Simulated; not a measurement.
# GaAsH2 (singlet): SPW92, PBE, r2SCAN, PBE0, B3LYP, wB97M-V, B2PLYP over vertical spin and charge gaps and displaced geometries, cc-pVDZ, part 2 of 3

Gaussian basis; cc-pVDZ, all electrons in the functionals, frozen cores in the correlation of double hybrids and RPA. The steps go on from the part before.

## Step 17: PBE0, charge 1, doublet

in.yaml reads:

```yaml
crystal:
  periodic: [false, false, false]
  atoms:
    - {symbol: Ga, position_ang: [-0.013373, 0.000000, 1.338088]}
    - {symbol: As, position_ang: [0.039986, 0.000000, -1.216669]}
    - {symbol: H, position_ang: [-1.023554, -1.091450, -1.061932]}
    - {symbol: H, position_ang: [-1.023546, 1.091458, -1.061932]}
basis:
  gaussian: {orbitals: cc-pVDZ}
total_charge: 1
magnetization: {spin_polarized: true, initial_magnetization: 1}
hamiltonian: {xc: {name: PBE0}}
output: {orbitals: {seedname: orbitals}}
```

Command:

```bash
$ dft run in.yaml --threads 1 --pin off --events-out ev --progress --plain --max-ram 2393MiB
```

Output, cut to the lines that bear on the results:

```text
Functional definition: PBE0
  name "PBE0"
  cite "Adamo & Barone, J. Chem. Phys. 110, 6158 (1999) doi:10.1063/1.478522"
  cite "Perdew, Burke & Ernzerhof, Phys. Rev. Lett. 77, 3865 (1996) doi:10.1103/PhysRevLett.77.3865"
  parent pbe
[...]
736 factors; integrals over basis functions are off by at most 1.2e-3 eV
[...]
mean field -113228.24368966 eV, -4161.0612067349 hartree, gradient 4.3e-5 eV, S^2 0.760460; 0 other end points of the search recorded, 0 dependent functions left out
reference -113228.24371380 eV, -4161.0612076220 hartree; 33, 32 occupied and 31, 32 virtual orbitals, 736 factors
Total energy: -113228.24371380 eV, -4161.0612076220 hartree
```

Wall time 3.1 s (1 thread of Arm Neoverse V2, shared host).

From the report: ⟨S²⟩ of the determinant 0.760 (pure doublet: 0.75).

From charge 0, singlet: +7.558 eV.

## Step 18: PBE0, displaced geometry v1

in.yaml reads:

```yaml
crystal:
  periodic: [false, false, false]
  atoms:
    - {symbol: Ga, position_ang: [-0.012889, 0.008085, 1.344320]}
    - {symbol: As, position_ang: [0.039637, -0.008058, -1.221590]}
    - {symbol: H, position_ang: [-0.975939, -1.040198, -1.109466]}
    - {symbol: H, position_ang: [-1.078708, 1.079896, -1.079664]}
basis:
  gaussian: {orbitals: cc-pVDZ}
hamiltonian: {xc: {name: PBE0}}
output: {orbitals: {seedname: orbitals}}
```

Same command.

Output, cut to the lines that bear on the results:

```text
Functional definition: PBE0
  name "PBE0"
  cite "Adamo & Barone, J. Chem. Phys. 110, 6158 (1999) doi:10.1063/1.478522"
  cite "Perdew, Burke & Ernzerhof, Phys. Rev. Lett. 77, 3865 (1996) doi:10.1103/PhysRevLett.77.3865"
  parent pbe
[...]
735 factors; integrals over basis functions are off by at most 1.2e-3 eV
[...]
mean field -113235.72302494 eV, -4161.3360672368 hartree, gradient 1.6e-5 eV, S^2 0.000000; 0 other end points of the search recorded, 0 dependent functions left out
reference -113235.72304649 eV, -4161.3360680287 hartree; 33, 33 occupied and 31, 31 virtual orbitals, 735 factors
Total energy: -113235.72304649 eV, -4161.3360680287 hartree
```

It took 1.9 s on 1 thread of Arm Neoverse V2, shared host.

From charge 0, singlet: +0.078 eV.

## Step 19: PBE0, displaced geometry v2

in.yaml reads:

```yaml
crystal:
  periodic: [false, false, false]
  atoms:
    - {symbol: Ga, position_ang: [0.071495, -0.003567, 1.331993]}
    - {symbol: As, position_ang: [-0.040021, 0.004806, -1.211170]}
    - {symbol: H, position_ang: [-1.026940, -1.119067, -1.064613]}
    - {symbol: H, position_ang: [-0.943824, 1.008571, -1.046399]}
basis:
  gaussian: {orbitals: cc-pVDZ}
hamiltonian: {xc: {name: PBE0}}
output: {orbitals: {seedname: orbitals}}
```

Same command.

Output, cut to the lines that bear on the results:

```text
Functional definition: PBE0
  name "PBE0"
  cite "Adamo & Barone, J. Chem. Phys. 110, 6158 (1999) doi:10.1063/1.478522"
  cite "Perdew, Burke & Ernzerhof, Phys. Rev. Lett. 77, 3865 (1996) doi:10.1103/PhysRevLett.77.3865"
  parent pbe
[...]
736 factors; integrals over basis functions are off by at most 1.0e-3 eV
[...]
mean field -113235.43663859 eV, -4161.3255427324 hartree, gradient 2.2e-5 eV, S^2 0.000000; 0 other end points of the search recorded, 0 dependent functions left out
reference -113235.43666012 eV, -4161.3255435238 hartree; 33, 33 occupied and 31, 31 virtual orbitals, 736 factors
Total energy: -113235.43666012 eV, -4161.3255435238 hartree
```

Run time: 2 s. Hardware: 1 thread of Arm Neoverse V2, shared host.

From charge 0, singlet: +0.365 eV.

## Step 20: B3LYP, charge 0, singlet

in.yaml reads:

```yaml
crystal:
  periodic: [false, false, false]
  atoms:
    - {symbol: Ga, position_ang: [-0.013373, 0.000000, 1.338088]}
    - {symbol: As, position_ang: [0.039986, 0.000000, -1.216669]}
    - {symbol: H, position_ang: [-1.023554, -1.091450, -1.061932]}
    - {symbol: H, position_ang: [-1.023546, 1.091458, -1.061932]}
basis:
  gaussian: {orbitals: cc-pVDZ}
hamiltonian: {xc: {name: B3LYP}}
```

The command is unchanged.

Output, cut to the lines that bear on the results:

```text
Functional definition: B3LYP
  name "B3LYP"
  cite "Stephens, Devlin, Chabalowski & Frisch, J. Phys. Chem. 98, 11623 (1994) doi:10.1021/j100096a001"
  cite "Becke, Phys. Rev. A 38, 3098 (1988) doi:10.1103/PhysRevA.38.3098"
  cite "Lee, Yang & Parr, Phys. Rev. B 37, 785 (1988) doi:10.1103/PhysRevB.37.785"
  cite "Vosko, Wilk & Nusair, Can. J. Phys. 58, 1200 (1980) doi:10.1139/p80-159"
[...]
736 factors; integrals over basis functions are off by at most 1.2e-3 eV
[...]
mean field -113252.79744356 eV, -4161.9635405475 hartree, gradient 2.5e-5 eV, S^2 0.000000; 0 other end points of the search recorded, 0 dependent functions left out
reference -113252.79764341 eV, -4161.9635478920 hartree; 33, 33 occupied and 31, 31 virtual orbitals, 736 factors
Total energy: -113252.79764341 eV, -4161.9635478920 hartree
```

It took 1.9 s on 1 thread of Arm Neoverse V2, shared host.

## Step 21: B3LYP, charge 0, triplet

in.yaml: that of step 20 with these lines changed.

```diff
@@ -9,2 +9,3 @@
   gaussian: {orbitals: cc-pVDZ}
+magnetization: {spin_polarized: true, initial_magnetization: 2}
 hamiltonian: {xc: {name: B3LYP}}
```

Launched as before.

Output, cut to the lines that bear on the results:

```text
Functional definition: B3LYP
  name "B3LYP"
  cite "Stephens, Devlin, Chabalowski & Frisch, J. Phys. Chem. 98, 11623 (1994) doi:10.1021/j100096a001"
  cite "Becke, Phys. Rev. A 38, 3098 (1988) doi:10.1103/PhysRevA.38.3098"
  cite "Lee, Yang & Parr, Phys. Rev. B 37, 785 (1988) doi:10.1103/PhysRevB.37.785"
  cite "Vosko, Wilk & Nusair, Can. J. Phys. 58, 1200 (1980) doi:10.1139/p80-159"
[...]
736 factors; integrals over basis functions are off by at most 1.2e-3 eV
[...]
mean field -113250.81272996 eV, -4161.8906036681 hartree, gradient 5.9e-6 eV, S^2 2.005275; 4 other end points of the search recorded, 0 dependent functions left out
reference -113250.81292860 eV, -4161.8906109680 hartree; 34, 32 occupied and 30, 32 virtual orbitals, 736 factors
Total energy: -113250.81292860 eV, -4161.8906109680 hartree
```

It took 8.5 s on 1 thread of Arm Neoverse V2, shared host.

From the report: ⟨S²⟩ of the determinant 2.005 (pure triplet: 2.00).

From charge 0, singlet: +1.985 eV.

## Step 22: B3LYP, charge 1, doublet

in.yaml: that of step 21 with these lines changed.

```diff
@@ -9,3 +9,4 @@
   gaussian: {orbitals: cc-pVDZ}
-magnetization: {spin_polarized: true, initial_magnetization: 2}
+total_charge: 1
+magnetization: {spin_polarized: true, initial_magnetization: 1}
 hamiltonian: {xc: {name: B3LYP}}
```

The command is unchanged.

Output, cut to the lines that bear on the results:

```text
Functional definition: B3LYP
  name "B3LYP"
  cite "Stephens, Devlin, Chabalowski & Frisch, J. Phys. Chem. 98, 11623 (1994) doi:10.1021/j100096a001"
  cite "Becke, Phys. Rev. A 38, 3098 (1988) doi:10.1103/PhysRevA.38.3098"
  cite "Lee, Yang & Parr, Phys. Rev. B 37, 785 (1988) doi:10.1103/PhysRevB.37.785"
  cite "Vosko, Wilk & Nusair, Can. J. Phys. 58, 1200 (1980) doi:10.1139/p80-159"
[...]
736 factors; integrals over basis functions are off by at most 1.2e-3 eV
[...]
mean field -113245.20439384 eV, -4161.6845011172 hartree, gradient 3.5e-5 eV, S^2 0.756460; 0 other end points of the search recorded, 0 dependent functions left out
reference -113245.20459446 eV, -4161.6845084897 hartree; 33, 32 occupied and 31, 32 virtual orbitals, 736 factors
Total energy: -113245.20459446 eV, -4161.6845084897 hartree
```

Wall time 3.2 s (1 thread of Arm Neoverse V2, shared host).

From the report: ⟨S²⟩ of the determinant 0.756 (pure doublet: 0.75).

From charge 0, singlet: +7.593 eV.

## Step 23: B3LYP, displaced geometry v1

in.yaml reads:

```yaml
crystal:
  periodic: [false, false, false]
  atoms:
    - {symbol: Ga, position_ang: [-0.012889, 0.008085, 1.344320]}
    - {symbol: As, position_ang: [0.039637, -0.008058, -1.221590]}
    - {symbol: H, position_ang: [-0.975939, -1.040198, -1.109466]}
    - {symbol: H, position_ang: [-1.078708, 1.079896, -1.079664]}
basis:
  gaussian: {orbitals: cc-pVDZ}
hamiltonian: {xc: {name: B3LYP}}
```

Launched as before.

Output, cut to the lines that bear on the results:

```text
Functional definition: B3LYP
  name "B3LYP"
  cite "Stephens, Devlin, Chabalowski & Frisch, J. Phys. Chem. 98, 11623 (1994) doi:10.1021/j100096a001"
  cite "Becke, Phys. Rev. A 38, 3098 (1988) doi:10.1103/PhysRevA.38.3098"
  cite "Lee, Yang & Parr, Phys. Rev. B 37, 785 (1988) doi:10.1103/PhysRevB.37.785"
  cite "Vosko, Wilk & Nusair, Can. J. Phys. 58, 1200 (1980) doi:10.1139/p80-159"
[...]
735 factors; integrals over basis functions are off by at most 1.2e-3 eV
[...]
mean field -113252.71829352 eV, -4161.9606318373 hartree, gradient 1.3e-5 eV, S^2 0.000000; 0 other end points of the search recorded, 0 dependent functions left out
reference -113252.71849324 eV, -4161.9606391767 hartree; 33, 33 occupied and 31, 31 virtual orbitals, 735 factors
Total energy: -113252.71849324 eV, -4161.9606391767 hartree
```

Run time: 1.9 s. Hardware: 1 thread of Arm Neoverse V2, shared host.

From charge 0, singlet: +0.079 eV.

## Step 24: B3LYP, displaced geometry v2

in.yaml reads:

```yaml
crystal:
  periodic: [false, false, false]
  atoms:
    - {symbol: Ga, position_ang: [0.071495, -0.003567, 1.331993]}
    - {symbol: As, position_ang: [-0.040021, 0.004806, -1.211170]}
    - {symbol: H, position_ang: [-1.026940, -1.119067, -1.064613]}
    - {symbol: H, position_ang: [-0.943824, 1.008571, -1.046399]}
basis:
  gaussian: {orbitals: cc-pVDZ}
hamiltonian: {xc: {name: B3LYP}}
```

Launched as before.

Output, cut to the lines that bear on the results:

```text
Functional definition: B3LYP
  name "B3LYP"
  cite "Stephens, Devlin, Chabalowski & Frisch, J. Phys. Chem. 98, 11623 (1994) doi:10.1021/j100096a001"
  cite "Becke, Phys. Rev. A 38, 3098 (1988) doi:10.1103/PhysRevA.38.3098"
  cite "Lee, Yang & Parr, Phys. Rev. B 37, 785 (1988) doi:10.1103/PhysRevB.37.785"
  cite "Vosko, Wilk & Nusair, Can. J. Phys. 58, 1200 (1980) doi:10.1139/p80-159"
[...]
736 factors; integrals over basis functions are off by at most 1.0e-3 eV
[...]
mean field -113252.41688355 eV, -4161.9495552253 hartree, gradient 4.6e-5 eV, S^2 0.000000; 0 other end points of the search recorded, 0 dependent functions left out
reference -113252.41708273 eV, -4161.9495625448 hartree; 33, 33 occupied and 31, 31 virtual orbitals, 736 factors
Total energy: -113252.41708273 eV, -4161.9495625448 hartree
```

Wall time 1.9 s (1 thread of Arm Neoverse V2, shared host).

From charge 0, singlet: +0.381 eV.

## Step 25: wB97M-V, charge 0, singlet

in.yaml reads:

```yaml
crystal:
  periodic: [false, false, false]
  atoms:
    - {symbol: Ga, position_ang: [-0.013373, 0.000000, 1.338088]}
    - {symbol: As, position_ang: [0.039986, 0.000000, -1.216669]}
    - {symbol: H, position_ang: [-1.023554, -1.091450, -1.061932]}
    - {symbol: H, position_ang: [-1.023546, 1.091458, -1.061932]}
basis:
  gaussian: {orbitals: cc-pVDZ}
hamiltonian: {xc: {name: wB97M-V}}
output: {orbitals: {seedname: orbitals}}
```

Same command.

Output, cut to the lines that bear on the results:

```text
Functional definition: wB97M-V
  name "wB97M-V"
  cite "Mardirossian & Head-Gordon, J. Chem. Phys. 144, 214110 (2016) doi:10.1063/1.4952647"
  cite "Becke, J. Chem. Phys. 107, 8554 (1997) doi:10.1063/1.475007"
  cite "Vydrov & Van Voorhis, J. Chem. Phys. 133, 244103 (2010) doi:10.1063/1.3521275"
  # Of w^i u^j: cxij and so on, Table III.
[...]
  gx(w, u) = 1 - cx + cx01*u + cx10*w
[...]
736 factors; integrals over basis functions are off by at most 1.2e-3 eV
199 factors; integrals over basis functions are off by at most 7.3e-6 eV
[...]
mean field -113243.74093930 eV, -4161.6307201546 hartree, gradient 5.3e-5 eV, S^2 0.000000; 0 other end points of the search recorded, 0 dependent functions left out
reference -113243.74097411 eV, -4161.6307214341 hartree; 33, 33 occupied and 31, 31 virtual orbitals, 736 factors
Total energy: -113243.74097411 eV, -4161.6307214341 hartree
```

It took 8.5 s on 1 thread of Arm Neoverse V2, shared host.

## Step 26: wB97M-V, charge 0, triplet

in.yaml: that of step 25 with these lines changed.

```diff
@@ -9,3 +9,4 @@
   gaussian: {orbitals: cc-pVDZ}
+magnetization: {spin_polarized: true, initial_magnetization: 2}
 hamiltonian: {xc: {name: wB97M-V}}
-output: {orbitals: {seedname: orbitals}}
+output: {forces: true, orbitals: {seedname: orbitals}}
```

The command is unchanged.

Output:

```text
Functional definition: wB97M-V
  name "wB97M-V"
  cite "Mardirossian & Head-Gordon, J. Chem. Phys. 144, 214110 (2016) doi:10.1063/1.4952647"
  cite "Becke, J. Chem. Phys. 107, 8554 (1997) doi:10.1063/1.475007"
  cite "Vydrov & Van Voorhis, J. Chem. Phys. 133, 244103 (2010) doi:10.1063/1.3521275"
  # Of w^i u^j: cxij and so on, Table III.
  parameter omega = 0.3/bohr
  parameter cx = 0.15
  parameter cx01 = 1.007
  parameter cx10 = 0.259
  parameter css00 = 0.443
  parameter css04 = -1.437
  parameter css10 = -4.535
  parameter css20 = -3.390
  parameter css43 = 4.278
  parameter cos00 = 1.000
  parameter cos10 = 1.358
  parameter cos20 = 2.924
  parameter cos21 = -8.812
  parameter cos60 = -1.390
  parameter cos61 = 9.142
  parameter b = 6.0
  parameter c = 0.01
  gx(w, u) = 1 - cx + cx01*u + cx10*w
  gss(w, u) = css00 + css04*u^4 + css10*w + css20*w^2 + css43*w^4*u^3
  gos(w, u) = cos00 + cos10*w + (cos20 + cos21*u)*w^2 + (cos60 + cos61*u)*w^6
  exchange = spin_sum(e_x_unif_sr(omega)*gx(b97_w, b97_u_x)) + cx*exact_x_sr(omega) + exact_x_lr(omega)
  correlation = spin_sum(e_c_pw_mod_same_spin*gss(b97_w, b97_u_same))
      + integral(e_c_pw_mod_opposite_spin*gos(b97_w_opposite, b97_u_opposite)) + vv10(b, c)
736 factors; integrals over basis functions are off by at most 1.2e-3 eV
199 factors; integrals over basis functions are off by at most 7.3e-6 eV
mean field evaluation 1: about -113241.3859 eV, gradient 4.4e0 eV
mean field evaluation 2: about -113241.6667 eV, gradient 1.6e0 eV
mean field evaluation 4: about -113241.7331 eV, gradient 3.4e-1 eV
mean field evaluation 8: about -113241.7527 eV, gradient 6.6e-2 eV
mean field evaluation 16: about -113241.7530 eV, gradient 1.4e-4 eV
mean field evaluation 32: about -113241.7482 eV, gradient 5.3e-1 eV
mean field -113241.75303418 eV, -4161.5576659891 hartree, gradient 4.9e-8 eV, S^2 2.011754; 1 other end points of the search recorded, 0 dependent functions left out
the calculation of the forces begins
reference -113241.75306777 eV, -4161.5576672233 hartree; 34, 32 occupied and 30, 32 virtual orbitals, 736 factors
Total energy: -113241.75306777 eV, -4161.5576672233 hartree
Atom 0 at    -0.013373     0.000000     1.338088 Å, force     0.198773    -0.000001     0.248694 eV/Å
Atom 1 at     0.039986     0.000000    -1.216669 Å, force    -0.336622     0.000001     0.261319 eV/Å
Atom 2 at    -1.023554    -1.091450    -1.061932 Å, force     0.068925     0.053608    -0.255007 eV/Å
Atom 3 at    -1.023546     1.091458    -1.061932 Å, force     0.068924    -0.053608    -0.255007 eV/Å
Dipole moment:    -0.077621     0.000000    -0.201177 e Å
```

Run time: 36 s. Hardware: 1 thread of Arm Neoverse V2, shared host; peak memory 0.34 GiB.

From the report: ⟨S²⟩ of the determinant 2.012 (pure triplet: 2.00).

From charge 0, singlet: +1.988 eV.

## Step 27: wB97M-V, charge 1, doublet

in.yaml: that of step 26 with these lines changed.

```diff
@@ -9,4 +9,5 @@
   gaussian: {orbitals: cc-pVDZ}
-magnetization: {spin_polarized: true, initial_magnetization: 2}
+total_charge: 1
+magnetization: {spin_polarized: true, initial_magnetization: 1}
 hamiltonian: {xc: {name: wB97M-V}}
-output: {forces: true, orbitals: {seedname: orbitals}}
+output: {orbitals: {seedname: orbitals}}
```

The command is unchanged.

Output, cut to the lines that bear on the results:

```text
Functional definition: wB97M-V
  name "wB97M-V"
  cite "Mardirossian & Head-Gordon, J. Chem. Phys. 144, 214110 (2016) doi:10.1063/1.4952647"
  cite "Becke, J. Chem. Phys. 107, 8554 (1997) doi:10.1063/1.475007"
  cite "Vydrov & Van Voorhis, J. Chem. Phys. 133, 244103 (2010) doi:10.1063/1.3521275"
  # Of w^i u^j: cxij and so on, Table III.
[...]
  gx(w, u) = 1 - cx + cx01*u + cx10*w
[...]
736 factors; integrals over basis functions are off by at most 1.2e-3 eV
199 factors; integrals over basis functions are off by at most 7.3e-6 eV
[...]
mean field -113236.18889904 eV, -4161.3531877943 hartree, gradient 7.7e-5 eV, S^2 0.763226; 0 other end points of the search recorded, 0 dependent functions left out
reference -113236.18893547 eV, -4161.3531891331 hartree; 33, 32 occupied and 31, 32 virtual orbitals, 736 factors
Total energy: -113236.18893547 eV, -4161.3531891331 hartree
```

Run time: 15 s. Hardware: 1 thread of Arm Neoverse V2, shared host; peak memory 0.31 GiB.

From the report: ⟨S²⟩ of the determinant 0.763 (pure doublet: 0.75).

From charge 0, singlet: +7.552 eV.

## Step 28: wB97M-V, displaced geometry v1

in.yaml reads:

```yaml
crystal:
  periodic: [false, false, false]
  atoms:
    - {symbol: Ga, position_ang: [-0.012889, 0.008085, 1.344320]}
    - {symbol: As, position_ang: [0.039637, -0.008058, -1.221590]}
    - {symbol: H, position_ang: [-0.975939, -1.040198, -1.109466]}
    - {symbol: H, position_ang: [-1.078708, 1.079896, -1.079664]}
basis:
  gaussian: {orbitals: cc-pVDZ}
hamiltonian: {xc: {name: wB97M-V}}
output: {orbitals: {seedname: orbitals}}
```

Launched as before.

Output, cut to the lines that bear on the results:

```text
Functional definition: wB97M-V
  name "wB97M-V"
  cite "Mardirossian & Head-Gordon, J. Chem. Phys. 144, 214110 (2016) doi:10.1063/1.4952647"
  cite "Becke, J. Chem. Phys. 107, 8554 (1997) doi:10.1063/1.475007"
  cite "Vydrov & Van Voorhis, J. Chem. Phys. 133, 244103 (2010) doi:10.1063/1.3521275"
  # Of w^i u^j: cxij and so on, Table III.
[...]
  gx(w, u) = 1 - cx + cx01*u + cx10*w
[...]
735 factors; integrals over basis functions are off by at most 1.2e-3 eV
199 factors; integrals over basis functions are off by at most 7.5e-6 eV
[...]
mean field -113243.66430405 eV, -4161.6279038613 hartree, gradient 6.2e-5 eV, S^2 0.000000; 0 other end points of the search recorded, 0 dependent functions left out
reference -113243.66433899 eV, -4161.6279051451 hartree; 33, 33 occupied and 31, 31 virtual orbitals, 735 factors
Total energy: -113243.66433899 eV, -4161.6279051451 hartree
```

Run time: 8.5 s. Hardware: 1 thread of Arm Neoverse V2, shared host.

From charge 0, singlet: +0.077 eV.

## Step 29: wB97M-V, displaced geometry v2

in.yaml reads:

```yaml
crystal:
  periodic: [false, false, false]
  atoms:
    - {symbol: Ga, position_ang: [0.071495, -0.003567, 1.331993]}
    - {symbol: As, position_ang: [-0.040021, 0.004806, -1.211170]}
    - {symbol: H, position_ang: [-1.026940, -1.119067, -1.064613]}
    - {symbol: H, position_ang: [-0.943824, 1.008571, -1.046399]}
basis:
  gaussian: {orbitals: cc-pVDZ}
hamiltonian: {xc: {name: wB97M-V}}
output: {orbitals: {seedname: orbitals}}
```

Launched as before.

Output, cut to the lines that bear on the results:

```text
Functional definition: wB97M-V
  name "wB97M-V"
  cite "Mardirossian & Head-Gordon, J. Chem. Phys. 144, 214110 (2016) doi:10.1063/1.4952647"
  cite "Becke, J. Chem. Phys. 107, 8554 (1997) doi:10.1063/1.475007"
  cite "Vydrov & Van Voorhis, J. Chem. Phys. 133, 244103 (2010) doi:10.1063/1.3521275"
  # Of w^i u^j: cxij and so on, Table III.
[...]
  gx(w, u) = 1 - cx + cx01*u + cx10*w
[...]
736 factors; integrals over basis functions are off by at most 1.0e-3 eV
199 factors; integrals over basis functions are off by at most 7.4e-6 eV
[...]
mean field -113243.39084207 eV, -4161.6178543190 hartree, gradient 7.0e-5 eV, S^2 0.000000; 0 other end points of the search recorded, 0 dependent functions left out
reference -113243.39087683 eV, -4161.6178555962 hartree; 33, 33 occupied and 31, 31 virtual orbitals, 736 factors
Total energy: -113243.39087683 eV, -4161.6178555962 hartree
```

Run time: 8.5 s. Hardware: 1 thread of Arm Neoverse V2, shared host.

From charge 0, singlet: +0.350 eV.

## Step 30: B2PLYP, charge 0, singlet

in.yaml reads:

```yaml
crystal:
  periodic: [false, false, false]
  atoms:
    - {symbol: Ga, position_ang: [-0.013373, 0.000000, 1.338088]}
    - {symbol: As, position_ang: [0.039986, 0.000000, -1.216669]}
    - {symbol: H, position_ang: [-1.023554, -1.091450, -1.061932]}
    - {symbol: H, position_ang: [-1.023546, 1.091458, -1.061932]}
basis:
  gaussian: {orbitals: cc-pVDZ}
hamiltonian: {xc: {name: B2PLYP}}
correlation: {electrons: outside_noble_gas}
```

The command is unchanged.

Output, cut to the lines that bear on the results:

```text
Functional definition: B2PLYP
  name "B2PLYP"
  cite "Grimme, J. Chem. Phys. 124, 034108 (2006) doi:10.1063/1.2148954"
  cite "Becke, Phys. Rev. A 38, 3098 (1988) doi:10.1103/PhysRevA.38.3098"
  cite "Lee, Yang & Parr, Phys. Rev. B 37, 785 (1988) doi:10.1103/PhysRevB.37.785"
[...]
736 factors; integrals over basis functions are off by at most 1.2e-3 eV
[...]
mean field -113225.72882317 eV, -4160.9687870961 hartree, gradient 6.1e-6 eV, S^2 0.000000; 0 other end points of the search recorded, 0 dependent functions left out
28 core orbitals not correlated: weight in the atoms' cores, before any rotation towards them, 0.998 or more for the frozen orbitals, at most 0.001 for the correlated occupied ones
reference -113225.72895052 eV, -4160.9687917759 hartree; 5, 5 occupied and 31, 31 virtual orbitals, 736 factors
second order -5.47681808 eV of doubles, -0.00000000 eV of singles
Total energy: -113227.20769140 eV, -4161.0231345010 hartree
```

Run time: 2.8 s. Hardware: 1 thread of Arm Neoverse V2, shared host.

(Continued in part 3 of 3.)
